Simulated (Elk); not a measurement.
NbTe, 2 atoms in the cell. The structure is hexagonal, space group P-6m2 (No. 187). Conventional cell: a = 3.703 Å, b = 3.703 Å, c = 3.694 Å, α = 90.00°, β = 90.00°, γ = 120.00°. Around Te (site symmetry -6m2) lie 6 Nb at 2.83 Å. Nb (site symmetry -6m2) is surrounded by 6 Te at 2.83 Å. The cell comes from a database or a generator and needn't be the stable form of this composition.

```yaml
Program: Elk 11.2.3 (patched build)
Task: single point
Functional: PBE
Potentials_or_basis: APW+lo
rgkmax: 8
k_mesh: 8 × 8 × 7
Occupations: fermi-dirac, width 0.05 eV
Spin: no spin polarisation
tasks: "[0]"
Muffin-tin_radii: Nb 2.5, Te 2.5 bohr
gmaxvr: 14
lmaxapw: 10
lmaxo: 10
nrmtscf: 1.5
nempty: 8
epspot: 1e-06
epsengy: 1e-05
maxscl: 120
tforce: yes
```

Potentials or basis: APW+lo.

Run with:

```bash
$ OMP_NUM_THREADS=2 elk
```

Hardware: 2 threads of Arm Neoverse V1, with other jobs on the host.

Task: Estimate the wall time of this run.

Result: It took 50 s on 2 threads of Arm Neoverse V1, on a shared host, peak memory 0.13 GiB. Counts: scf iterations 19, k points 60, basis 184.
